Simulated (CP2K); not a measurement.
# A workflow on C8H18O (di-tert-butyl ether)

Wanted: a geometry optimisation (PM6), then molecular dynamics (PM6) of C8H18O (di-tert-butyl ether). 

The results are computed with CP2K 2026.2.

2 further runs of the same task are left out: 2 that didn't finish.

**Experimental background.**

CRC Handbook of Chemistry and Physics quotes, for the gas at 298.15 K: heat of formation -86.5 kcal/mol.

How close the calculation comes is told below.

### Step 1. The structure to begin with

C8H18O: 27 atoms, total charge 0, spin state singlet. As SMILES, `CC(C)(C)OC(C)(C)C`. The coordinates come from a GFN2-xTB relaxation. This is one conformer, not always the lowest. The run starts from this shape.

Some bond lengths: C1–C2 1.537 Å, C2–C3 1.538 Å, C2–C4 1.532 Å, C2–O5 1.426 Å, O5–C6 1.426 Å, C6–C7 1.537 Å, C6–C8 1.538 Å, C6–C9 1.532 Å, C1–H10 1.087 Å, C1–H11 1.086 Å, C1–H12 1.086 Å, C3–H13 1.086 Å, C3–H14 1.087 Å, C3–H15 1.087 Å, C4–H16 1.087 Å, C4–H17 1.087 Å. Some angles: C1–C2–C3 108.4°, C1–C2–C4 108.6°, C1–C2–O5 102.4°, C3–C2–C4 109.9°, C3–C2–O5 111.9°, C4–C2–O5 115.1°, C2–O5–C6 126.5°, O5–C6–C7 102.4°, O5–C6–C8 111.9°, O5–C6–C9 115.2°.

### Step 2. A structure relaxation at PM6 (run 1)

File mol.inp:

```
&GLOBAL
  PROJECT_NAME mol
  RUN_TYPE GEO_OPT
  PRINT_LEVEL LOW
&END GLOBAL

&MOTION
  &GEO_OPT
    OPTIMIZER LBFGS
    MAX_ITER 100
    MAX_FORCE 4.5E-04
    RMS_FORCE 3.0E-04
  &END GEO_OPT
  ! extra output
  &PRINT
    &TRAJECTORY
      &EACH
        GEO_OPT 1
      &END EACH
    &END TRAJECTORY
    &FORCES ON
      &EACH
        GEO_OPT 1
      &END EACH
    &END FORCES
    &RESTART OFF
    &END RESTART
    &RESTART_HISTORY OFF
    &END RESTART_HISTORY
  &END PRINT
&END MOTION

&FORCE_EVAL
  METHOD QS
  &DFT
    ! Quickstep
    &QS
      METHOD PM6
      EPS_DEFAULT 1.0E-10
      &SE
        &COULOMB
          CUTOFF [angstrom] 50
          RC_RANGE [angstrom] 0
        &END COULOMB
        &EXCHANGE
          CUTOFF [angstrom] 50
          RC_RANGE [angstrom] 0
        &END EXCHANGE
      &END SE
    &END QS
    &POISSON
      PERIODIC NONE
      POISSON_SOLVER ANALYTIC
    &END POISSON
    ! self-consistent field
    &SCF
      SCF_GUESS ATOMIC
      EPS_SCF 1.0E-07
      MAX_SCF 100
      ADDED_MOS 2
      &DIAGONALIZATION
        ALGORITHM STANDARD
      &END DIAGONALIZATION
      &MIXING
        METHOD DIRECT_P_MIXING
        ALPHA 0.4
      &END MIXING
    &END SCF
    &PRINT
      &MOMENTS
        PERIODIC F
        REFERENCE COM
        MAX_MOMENT 1
      &END MOMENTS
      &MULLIKEN OFF
      &END MULLIKEN
      &HIRSHFELD OFF
      &END HIRSHFELD
    &END PRINT
  &END DFT
  &SUBSYS
    &CELL
      ABC 12.2 14.1 13.3
      PERIODIC NONE
    &END CELL
    &COORD
      C     -0.438050    -1.247720    -2.235330
      C     -0.156500    -1.035370    -0.739380
      C      1.038330    -1.917430    -0.339080
      C     -1.399400    -1.449060     0.054810
      O      0.164490     0.353010    -0.682770
      C      0.217170     1.164530     0.488460
      C      0.976310     2.406610    -0.005050
      C     -1.184620     1.601800     0.947280
      C      0.985800     0.559350     1.666940
      H     -1.266730    -0.617190    -2.545560
      H     -0.684160    -2.286070    -2.438110
      H      0.438150    -0.967150    -2.812760
      H      1.157730    -1.976520     0.738220
      H      0.890940    -2.925100    -0.719790
      H      1.949830    -1.512870    -0.772240
      H     -2.249110    -0.829850    -0.220050
      H     -1.236990    -1.375980     1.126640
      H     -1.636640    -2.484520    -0.178380
      H      0.437240     2.855290    -0.834630
      H      1.963030     2.117390    -0.356730
      H      1.080640     3.137190     0.792110
      H     -1.784720     1.866520     0.080280
      H     -1.693780     0.819260     1.501380
      H     -1.101480     2.474000     1.591060
      H      1.978480     0.246460     1.353560
      H      0.463480    -0.291020     2.096560
      H      1.090560     1.314440     2.442560
    &END COORD
    &TOPOLOGY
      &CENTER_COORDINATES
      &END CENTER_COORDINATES
    &END TOPOLOGY
  &END SUBSYS
&END FORCE_EVAL
```

Run with:

```sh
$ OMP_NUM_THREADS=1 cp2k.psmp mol.inp > mol.out
```

Standard output:

```text
CP2K| version string:                                       CP2K version 2026.2
[...]
 GLOBAL| Method name                                                        CP2K
[...]
 GLOBAL| Run type                                                        GEO_OPT
[...]
                             - Atoms:                                         27
[...]
                             - Spherical basis functions:                     54
[...]
 Number of electrons:                                                         56
[...]
     1 P_Mix/Diag. 0.40E+00    0.0     0.83149461       -39.0253591854 -3.90E+01
[...]
  *** SCF run converged in    21 steps ***
[...]
 ENERGY| Total FORCE_EVAL ( QS ) energy [hartree]            -55.768151793114072
[...]
 OPT| Step number                                                              1
[...]
 OPT| Total energy [hartree]                                      -55.7692995597
[...]
 OPT| Step number                                                             14
[...]
 OPT| Total energy [hartree]                                      -55.7722214291
[...]
 OPT| Step number                                                             15
[...]
 OPT| Total energy [hartree]                                      -55.7722312558
[...]
 ***                    GEOMETRY OPTIMIZATION COMPLETED                      ***
[...]
    10 DIIS/Diag.  0.74E-07    0.0     0.00000007       -55.7722312558 -3.41E-13
  *** SCF run converged in    10 steps ***
  Core-core repulsion energy [eV]:                           7385.59198386848311
  Core Hamiltonian energy [eV]:                             -2443.60576383846819
  Two-electron integral energy [eV]:                       -12919.25162653406551
  Electronic energy [eV]:                                   -8903.23157710550186
  Total energy [eV]:                                        -1517.63959323701783
  Atomic reference energy [eV]:                              1513.72016881177547
  Heat of formation [kcal/mol]:                               -90.38408159292979
[...]
 SE_DIPOLE| Moment [Debye]          0.30252865       0.64852383      -1.25452798
 SE_DIPOLE| Derivative [a.u.]       0.00000000       0.00000000       0.00000000
 ENERGY| Total FORCE_EVAL ( QS ) energy [hartree]            -55.772231255756537
[...]
```

It took 2.9 s on 1 thread of Intel Xeon Platinum 8259CL at 2.50GHz (Skylake/Cascade Lake), shared host; peak memory 0.19 GiB.

Steps, from the record of the run:

| step | energy from the first frame kept (eV) | largest force (eV/Å) |
| --- | --- | --- |
| 1 | 0.0000 | 0.2268 |
| 2 | -0.0108 | 0.1948 |
| 3 | -0.0394 | 0.2216 |
| 4 | -0.0415 | 0.6401 |
| 5 | -0.0543 | 0.1311 |
| 6 | -0.0575 | 0.0716 |
| 7 | -0.0606 | 0.0805 |
| 8 | -0.0648 | 0.0994 |
| 9 | -0.0687 | 0.4656 |
| 10 | -0.0757 | 0.0805 |
| 11 | -0.0770 | 0.0412 |
| 12 | -0.0783 | 0.0406 |
| 13 | -0.0787 | 0.1733 |
| 14 | -0.0795 | 0.0413 |
| 15 | -0.0798 | 0.0209 |
| 16 | -0.0798 | 0.0209 |

After the run. Some bond lengths: C1–C2 1.539 Å, C2–C3 1.534 Å, C2–C4 1.529 Å, C2–O5 1.446 Å, O5–C6 1.446 Å, C6–C7 1.539 Å, C6–C8 1.534 Å, C6–C9 1.529 Å, C1–H10 1.096 Å, C1–H11 1.091 Å, C1–H12 1.097 Å, C3–H13 1.093 Å, C3–H14 1.094 Å, C3–H15 1.097 Å, C4–H16 1.096 Å, C4–H17 1.094 Å. Some angles: C1–C2–C3 110.6°, C1–C2–C4 111.1°, C1–C2–O5 100.0°, C3–C2–C4 111.6°, C3–C2–O5 109.8°, C4–C2–O5 113.3°, C2–O5–C6 126.5°, O5–C6–C7 100.0°, O5–C6–C8 109.8°, O5–C6–C9 113.3°.

### Step 3. A short trajectory at PM6 (NVE dynamics) (run 2)

File calc.inp:

```
&FORCE_EVAL
   METHOD QS
   &DFT
      # Quickstep
      &QS
         METHOD PM6
         EPS_DEFAULT 1.0E-10
         &SE
            &COULOMB
               CUTOFF [angstrom] 50
               RC_RANGE [angstrom] 0
            &END COULOMB
            &EXCHANGE
               CUTOFF [angstrom] 50
               RC_RANGE [angstrom] 0
            &END EXCHANGE
         &END SE
      &END QS
      &POISSON
         PERIODIC NONE
         POISSON_SOLVER ANALYTIC
      &END POISSON
      &SCF
         SCF_GUESS ATOMIC
         EPS_SCF 1.0E-07
         MAX_SCF 100
         ADDED_MOS 2
         &DIAGONALIZATION
            ALGORITHM STANDARD
         &END DIAGONALIZATION
         &MIXING
            METHOD DIRECT_P_MIXING
            ALPHA 0.4
         &END MIXING
      &END SCF
      &PRINT
         &MOMENTS
            PERIODIC F
            REFERENCE COM
            MAX_MOMENT 1
         &END MOMENTS
         &MULLIKEN OFF
         &END MULLIKEN
         &HIRSHFELD OFF
         &END HIRSHFELD
      &END PRINT
   &END DFT
   # structure
   &SUBSYS
      &CELL
         ABC 12.2 14.1 13.3
         PERIODIC NONE
      &END CELL
      &COORD
         C      5.799098     5.734193     4.596458
         C      6.070062     5.885110     6.103960
         C      7.289247     5.051424     6.518343
         C      4.832814     5.518332     6.924340
         O      6.397864     7.292604     6.160976
         C      6.452882     8.114994     7.349438
         C      7.218213     9.331108     6.797982
         C      5.032999     8.516694     7.768627
         C      7.216022     7.461635     8.502307
         H      4.975865     6.386448     4.283526
         H      5.548531     4.705968     4.330132
         H      6.679716     6.038037     4.017119
         H      7.415528     5.005901     7.602860
         H      7.210615     4.021958     6.157118
         H      8.202906     5.485481     6.094575
         H      3.983390     6.156626     6.654001
         H      5.006577     5.626713     7.999372
         H      4.531893     4.481373     6.741922
         H      6.680510     9.768255     5.947567
         H      8.204959     9.031950     6.426578
         H      7.352024    10.104401     7.556293
         H      4.433418     8.756978     6.882330
         H      4.517091     7.721802     8.312855
         H      5.041816     9.399480     8.414450
         H      8.209746     7.133990     8.174931
         H      6.688639     6.589643     8.901259
         H      7.361079     8.165687     9.328384
      &END COORD
      &TOPOLOGY
         &CENTER_COORDINATES
         &END CENTER_COORDINATES
      &END TOPOLOGY
   &END SUBSYS
&END FORCE_EVAL

# ionic moves
&MOTION
   &MD
      ENSEMBLE NVE
      STEPS 50
      TIMESTEP 0.25
      TEMPERATURE 300
   &END MD
   &PRINT
      &TRAJECTORY
         &EACH
            MD 1
         &END EACH
      &END TRAJECTORY
      &FORCES ON
         &EACH
            MD 1
         &END EACH
      &END FORCES
      &RESTART OFF
      &END RESTART
      &RESTART_HISTORY OFF
      &END RESTART_HISTORY
   &END PRINT
&END MOTION

&GLOBAL
   PROJECT_NAME calc
   RUN_TYPE MD
   PRINT_LEVEL LOW
   SEED 11
&END GLOBAL
```

Run with:

```sh
$ OMP_NUM_THREADS=1 cp2k.psmp calc.inp > calc.out
```

Standard output:

```text
CP2K| version string:                                       CP2K version 2026.2
[...]
 GLOBAL| Method name                                                        CP2K
[...]
 GLOBAL| Run type                                                             MD
[...]
                             - Atoms:                                         27
[...]
                             - Spherical basis functions:                     54
[...]
 Number of electrons:                                                         56
[...]
     1 P_Mix/Diag. 0.40E+00    0.0     0.83172643       -39.1282249620 -3.91E+01
[...]
  *** SCF run converged in    21 steps ***
[...]
 ENERGY| Total FORCE_EVAL ( QS ) energy [hartree]            -55.772231255184863
[...]
 MD| Step number                                                               1
[...]
    14 DIIS/Diag.  0.36E-07    0.0     0.00000004       -55.7649227519 -3.69E-13
  *** SCF run converged in    14 steps ***
  Core-core repulsion energy [eV]:                           7418.19118364484257
  Core Hamiltonian energy [eV]:                             -2443.63539224350916
  Two-electron integral energy [eV]:                       -12983.99302026908845
  Electronic energy [eV]:                                   -8935.63190237805429
  Total energy [eV]:                                        -1517.44071873321013
  Atomic reference energy [eV]:                              1513.72016881177547
  Heat of formation [kcal/mol]:                               -85.79792622196447
[...]
 SE_DIPOLE| Moment [Debye]          0.14468228       0.52660884      -1.27399505
 SE_DIPOLE| Derivative [a.u.]      -0.00024353       0.00048497      -0.00004150
 ENERGY| Total FORCE_EVAL ( QS ) energy [hartree]            -55.764922751901679
[...]
 MD| Temperature [K]                             238.485203           186.370680
[...]
```

Wall time 5.7 s (1 thread of Intel Xeon Platinum 8259CL at 2.50GHz (Skylake/Cascade Lake), shared host); peak memory 0.19 GiB.

Steps, from the record of the run:

| step | potential energy change (eV) | largest force (eV/Å) | temperature (K) |
| --- | --- | --- | --- |
| 0 | 0.0000 | 0.0209 | 300 |
| 3 | 0.0415 | 0.6516 | 287 |
| 6 | 0.1470 | 1.1749 | 255 |
| 9 | 0.2736 | 1.5225 | 216 |
| 12 | 0.3773 | 1.7521 | 184 |
| 15 | 0.4324 | 2.1081 | 166 |
| 18 | 0.4412 | 2.4295 | 164 |
| 21 | 0.4292 | 2.6901 | 167 |
| 24 | 0.4293 | 2.8763 | 167 |
| 27 | 0.4618 | 2.9741 | 157 |
| 30 | 0.5198 | 2.9703 | 139 |
| 33 | 0.5697 | 2.8549 | 124 |
| 36 | 0.5712 | 2.6254 | 124 |
| 39 | 0.5050 | 2.2904 | 144 |
| 42 | 0.3892 | 1.8715 | 180 |
| 45 | 0.2718 | 1.4019 | 216 |
| 48 | 0.2034 | 1.1910 | 237 |
| 50 | 0.1989 | 1.0786 | 238 |

### Step 4. Summary of results

| quantity | value |
| --- | --- |
| run 1, PM6: total energy at the end | -55.77223 Eh |
| run 1, PM6: dipole moment | 1.44 D |
| run 1, PM6: heat of formation | -90.4 kcal/mol |
| run 2, PM6: potential energy of the last frame | -55.76492 Eh |

**Reading.** The optimisation (run 1, PM6) took 15 steps. At PM6: The measured heat of formation at 298 K is -86.5 kcal/mol (CRC Handbook of Chemistry and Physics); the method is off by -3.9 kcal/mol. The run spans only 12 fs, so it is not equilibrated: the temperature averages 168 K over its second half, against 300 K at the start, as kinetic energy flows into the vibrations of a start near a minimum.
